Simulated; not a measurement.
# NbOF₃: one molecule under many settings

How do the results and run time of NbOF₃ respond when the settings are drawn wide?

Program: an electronic-structure code, Gaussian basis. Level of theory: the settings change from run to run. These are calculated values, not measurements.

## Step 1: The relaxed structure

An earlier PBE0-D4 in a triple-zeta def2 set relaxation fixed the geometry. Nb takes a core potential in def2 sets; no spin-orbit term is included.

5 atoms, charge 0, spin multiplicity 1.

Atoms are counted from 1 here; the program's logs count them from 0.

Bond lengths: O1–Nb2 1.681 Å, Nb2–F3 1.856 Å, Nb2–F4 1.856 Å, Nb2–F5 1.856 Å. Angles: O1–Nb2–F3 107.8°, O1–Nb2–F4 107.8°, O1–Nb2–F5 107.8°, F3–Nb2–F4 111.1°, F3–Nb2–F5 111.1°, F4–Nb2–F5 111.1°.

## Step 2: wB97/def2-TZVP

in.yaml reads:

```yaml
crystal:
  periodic: [false, false, false]
  atoms:
    - {symbol: O, position_ang: [0.515855, -0.924237, 1.316799]}
    - {symbol: Nb, position_ang: [0.011251, -0.017051, -0.004901]}
    - {symbol: F, position_ang: [-1.353745, 1.104467, 0.564612]}
    - {symbol: F, position_ang: [-0.591743, -1.196169, -1.305451]}
    - {symbol: F, position_ang: [1.468282, 0.959290, -0.612460]}
basis:
  gaussian: {orbitals: def2-TZVP}
hamiltonian: {xc: {name: wB97}}
output: {forces: true}
```

The run is started by

```console
> dft run in.yaml --threads 4 --pin off --events-out ev --progress --plain --max-ram 10444MiB
```

What it wrote:

```text
Functional definition: wB97
  name "wB97"
  cite "Chai & Head-Gordon, J. Chem. Phys. 128, 084106 (2008) doi:10.1063/1.2834918"
  cite "Becke, J. Chem. Phys. 107, 8554 (1997) doi:10.1063/1.475007"
  parameter omega = 0.4/bohr
  parameter cx1 = 1.13116
  parameter cx2 = -2.74915
  parameter cx3 = 12.0900
  parameter cx4 = -5.71642
  parameter css1 = -2.55352
  parameter css2 = 11.8926
  parameter css3 = -26.9452
  parameter css4 = 17.0927
  parameter cos1 = 3.99051
  parameter cos2 = -17.0066
  parameter cos3 = 1.07292
  parameter cos4 = 8.88211
  # The coefficients of nought are those of the uniform gas.
  exchange = spin_sum(e_x_unif_sr(omega)*poly(b97_u_x, 1, cx1, cx2, cx3, cx4)) + exact_x_lr(omega)
  correlation = spin_sum(e_c_pw_same_spin*poly(b97_u_same, 1, css1, css2, css3, css4))
      + integral(e_c_pw_opposite_spin*poly(b97_u_opposite, 1, cos1, cos2, cos3, cos4))
937 factors; their error is unknown
272 factors; integrals over basis functions are off by at most 1.9e-5 eV
mean field evaluation 1: about -11743.8331 eV, gradient 9.3e1 eV
mean field evaluation 2: about -11677.4136 eV, gradient 2.2e2 eV
mean field evaluation 4: about -11757.9216 eV, gradient 1.6e1 eV
mean field evaluation 8: about -11758.2952 eV, gradient 2.4e-1 eV
mean field evaluation 16: about -11758.2953 eV, gradient 4.6e-5 eV
mean field -11758.29530695 eV, -432.1093824716 hartree, gradient 4.6e-5 eV, S^2 0.000000; 0 other end points of the search recorded, 0 dependent functions left out
the calculation of the forces begins
reference -11758.29529148 eV, -432.1093819032 hartree; 24, 24 occupied and 140, 140 virtual orbitals, 937 factors
Total energy: -11758.29529148 eV, -432.1093819032 hartree
Atom 0 at     0.515855    -0.924237     1.316799 Å, force    -0.140410     0.252427    -0.367824 eV/Å
Atom 1 at     0.011251    -0.017051    -0.004901 Å, force     0.259323    -0.466661     0.679881 eV/Å
Atom 2 at    -1.353745     1.104467     0.564612 Å, force    -0.224926     0.197737     0.053437 eV/Å
Atom 3 at    -0.591743    -1.196169    -1.305451 Å, force    -0.106866    -0.158963    -0.236430 eV/Å
Atom 4 at     1.468282     0.959290    -0.612460 Å, force     0.212879     0.175460    -0.129063 eV/Å
Dipole moment:    -0.080058     0.143898    -0.209619 e Å
```

Wall time 3.8 s (4 threads of Arm Neoverse V1, shared host).

Largest force 0.864 eV/Å, dipole 1.28 D.

## Step 3: RPA/def2-SVP

Set apart from the defaults: correlated electrons set to all.

Edit in.yaml of step 2 so:

```diff
@@ -9,4 +9,4 @@
 basis:
-  gaussian: {orbitals: def2-TZVP}
-hamiltonian: {xc: {name: wB97}}
-output: {forces: true}
+  gaussian: {orbitals: def2-SVP}
+hamiltonian: {xc: {name: HF}}
+correlation: {method: rpa, electrons: all}
```

Launched as before.

What it wrote:

```text
Functional definition: HF
  name "HF"
  cite "Fock, Z. Phys. 61, 126 (1930) doi:10.1007/BF01340294"
  parent pbe
  exchange = exact_x
  correlation = 0
831 factors; integrals over basis functions are off by at most 9.3e-4 eV
mean field evaluation 1: about -11676.2085 eV, gradient 7.2e1 eV
mean field evaluation 2: about -11676.3170 eV, gradient 7.2e1 eV
mean field evaluation 4: about -11686.2191 eV, gradient 1.2e1 eV
mean field evaluation 8: about -11686.4960 eV, gradient 7.4e-1 eV
mean field -11686.49775855 eV, -429.4708712341 hartree, gradient 3.1e-6 eV, S^2 0.000000; 0 other end points of the search recorded, 0 dependent functions left out
reference -11686.49775855 eV, -429.4708712341 hartree; 24, 24 occupied and 63, 63 virtual orbitals, 831 factors
Total energy: -11716.76200544 eV, -430.5830617934 hartree
```

Wall time 0.65 s (4 threads of Arm Neoverse V1, shared host).

## Step 4: B2GP-PLYP/def2-SVP

Options: a point charge of 2.00 e beside it.

Edit in.yaml of step 3 so:

```diff
@@ -9,4 +9,3 @@
 basis:
-  gaussian: {orbitals: def2-SVP}
-hamiltonian: {xc: {name: HF}}
-correlation: {method: rpa, electrons: all}
+  gaussian: {orbitals: def2-SVP, point_charges: [{charge: 2.00, position_ang: [6.018, 0.762, 0.346]}]}
+hamiltonian: {xc: {name: B2GP-PLYP}}
```

Same command.

What it wrote:

```text
Functional definition: B2GP-PLYP
  name "B2GP-PLYP"
  cite "Karton, Tarnopolsky, Lamère, Schatz & Martin, J. Phys. Chem. A 112, 12868 (2008) doi:10.1021/jp801805p"
  cite "Becke, Phys. Rev. A 38, 3098 (1988) doi:10.1103/PhysRevA.38.3098"
  cite "Lee, Yang & Parr, Phys. Rev. B 37, 785 (1988) doi:10.1103/PhysRevB.37.785"
  parameter a = 0.65
  parameter c = 0.36
  exchange = (1 - a)*b88_x + a*exact_x
  correlation = (1 - c)*lyp_c + c*(mp2_os + mp2_ss)
831 factors; integrals over basis functions are off by at most 9.3e-4 eV
mean field evaluation 1: about -11708.9993 eV, gradient 7.9e1 eV
mean field evaluation 2: about -11709.1714 eV, gradient 7.9e1 eV
mean field evaluation 4: about -11720.0828 eV, gradient 2.3e1 eV
mean field evaluation 8: about -11721.0031 eV, gradient 1.2e0 eV
mean field evaluation 16: about -11721.0073 eV, gradient 2.1e-3 eV
mean field -11721.00725613 eV, -430.7390718787 hartree, gradient 4.2e-6 eV, S^2 0.000000; 0 other end points of the search recorded, 0 dependent functions left out
4 core orbitals not correlated: weight in the atoms' cores, before any rotation towards them, 1.000 or more for the frozen orbitals, at most 0.000 for the correlated occupied ones
reference -11721.00739586 eV, -430.7390770136 hartree; 20, 20 occupied and 63, 63 virtual orbitals, 831 factors
second order -34.91195784 eV of doubles, -0.00000000 eV of singles
Total energy: -11733.57570068 eV, -431.2009536968 hartree
```

Run time: 1.6 s. Hardware: 4 threads of Arm Neoverse V1, shared host.

## Step 5: CAM-B3LYP/def2-TZVPD

Set apart from the defaults: relativity set to scalar, high accuracy.

Edit in.yaml of step 4 so:

```diff
@@ -9,3 +9,5 @@
 basis:
-  gaussian: {orbitals: def2-SVP, point_charges: [{charge: 2.00, position_ang: [6.018, 0.762, 0.346]}]}
-hamiltonian: {xc: {name: B2GP-PLYP}}
+  gaussian: {orbitals: def2-TZVPD}
+hamiltonian: {xc: {name: CAM-B3LYP}, pseudopotentials: {relativity: scalar}}
+accuracy: high
+output: {forces: true}
```

Launched as before.

What it wrote:

```text
Functional definition: CAM-B3LYP
  name "CAM-B3LYP"
  cite "Yanai, Tew & Handy, Chem. Phys. Lett. 393, 51 (2004) doi:10.1016/j.cplett.2004.06.011"
  cite "Iikura, Tsuneda, Yanai & Hirao, J. Chem. Phys. 115, 3540 (2001) doi:10.1063/1.1383587"
  cite "Becke, Phys. Rev. A 38, 3098 (1988) doi:10.1103/PhysRevA.38.3098"
  cite "Lee, Yang & Parr, Phys. Rev. B 37, 785 (1988) doi:10.1103/PhysRevB.37.785"
  cite "Vosko, Wilk & Nusair, Can. J. Phys. 58, 1200 (1980) doi:10.1139/p80-159"
  parameter alpha = 0.19
  parameter beta = 0.46
  parameter omega = 0.33/bohr
  parameter ac = 0.81
  # Exact exchange under (alpha + beta erf(omega r))/r, Becke's under what is left of 1/r.
  exchange = (1 - alpha - beta)*b88_x + beta*b88_x_sr(omega) + alpha*exact_x + beta*exact_x_lr(omega)
  correlation = (1 - ac)*vwn5_c + ac*lyp_c
3224 factors; integrals over basis functions are off by at most 1.7e-8 eV
573 factors; integrals over basis functions are off by at most 1.3e-9 eV
mean field evaluation 1: about -11749.4666 eV, gradient 9.8e1 eV
mean field evaluation 2: about -11631.3553 eV, gradient 2.7e2 eV
mean field evaluation 4: about -11763.8001 eV, gradient 2.6e1 eV
mean field evaluation 8: about -11764.9089 eV, gradient 5.8e-1 eV
mean field evaluation 16: about -11764.9095 eV, gradient 1.9e-4 eV
mean field -11764.90950669 eV, -432.3524498287 hartree, gradient 4.5e-8 eV, S^2 0.000000; 0 other end points of the search recorded, 0 dependent functions left out
the calculation of the forces begins
reference -11764.90952607 eV, -432.3524505410 hartree; 24, 24 occupied and 176, 176 virtual orbitals, 3224 factors
Total energy: -11764.90952607 eV, -432.3524505410 hartree
Relativity: scalar
Atom 0 at     0.515855    -0.924237     1.316799 Å, force     0.036424    -0.065489     0.095361 eV/Å
Atom 1 at     0.011251    -0.017051    -0.004901 Å, force     0.042009    -0.075899     0.110451 eV/Å
Atom 2 at    -1.353745     1.104467     0.564612 Å, force    -0.164796     0.141634     0.049185 eV/Å
Atom 3 at    -0.591743    -1.196169    -1.305451 Å, force    -0.076493    -0.125274    -0.167659 eV/Å
Atom 4 at     1.468282     0.959290    -0.612460 Å, force     0.162856     0.125027    -0.087338 eV/Å
Dipole moment:    -0.080115     0.144002    -0.209772 e Å
```

Run time: 12 s. Hardware: 4 threads of Arm Neoverse V1, shared host; peak memory 1.2 GiB.

Largest force 0.223 eV/Å, dipole 1.28 D.

## Step 6: r2SCANh/def2-SVPD

Options: charge +1, multiplicity 2.

Edit in.yaml of step 5 so:

```diff
@@ -9,5 +9,5 @@
 basis:
-  gaussian: {orbitals: def2-TZVPD}
-hamiltonian: {xc: {name: CAM-B3LYP}, pseudopotentials: {relativity: scalar}}
-accuracy: high
-output: {forces: true}
+  gaussian: {orbitals: def2-SVPD}
+total_charge: 1
+magnetization: {spin_polarized: true, initial_magnetization: 1}
+hamiltonian: {xc: {name: r2SCANh}}
```

The command is unchanged.

What it wrote:

```text
Functional definition: r2SCANh
  name "r2SCANh"
  cite "Bursch, Neugebauer, Ehlert & Grimme, J. Chem. Phys. 156, 134105 (2022) doi:10.1063/5.0086040"
  cite "Furness, Kaplan, Ning, Perdew & Sun, J. Phys. Chem. Lett. 11, 8208 (2020) doi:10.1021/acs.jpclett.0c02405"
  cite "Furness, Kaplan, Ning, Perdew & Sun, J. Phys. Chem. Lett. 11, 9248 (2020) doi:10.1021/acs.jpclett.0c03077"
  parent r2scan
  parameter a = 0.1
  parameter k0 = 0.174
  parameter k1 = 0.065
  parameter a1 = 4.9479
  exchange = (1 - a)*r2scan_x(k0 = k0, k1 = k1, a1 = a1) + a*exact_x
  correlation = r2scan_c
1017 factors; their error is unknown
mean field evaluation 1: about -11713.1743 eV, gradient 7.2e1 eV
mean field evaluation 2: about -11520.2046 eV, gradient 2.4e2 eV
mean field evaluation 4: about -11721.3307 eV, gradient 4.8e1 eV
mean field evaluation 8: about -11730.5095 eV, gradient 9.6e-1 eV
mean field evaluation 16: about -11730.5304 eV, gradient 3.1e-3 eV
mean field evaluation 32: about -11730.5305 eV, gradient 3.8e-4 eV
mean field evaluation 64: about -11730.5302 eV, gradient 3.7e-2 eV
mean field -11730.53051181 eV, -431.0890450700 hartree, gradient 1.5e-6 eV, S^2 0.759929; 8 other end points of the search recorded, 0 dependent functions left out
reference -11730.53053783 eV, -431.0890460260 hartree; 24, 23 occupied and 102, 103 virtual orbitals, 1017 factors
Total energy: -11730.53053783 eV, -431.0890460260 hartree
```

Wall time 96 s (4 threads of Arm Neoverse V1, shared host); peak memory 0.51 GiB.

⟨S²⟩ 0.760.

(Part 1 of 2 ends here.)
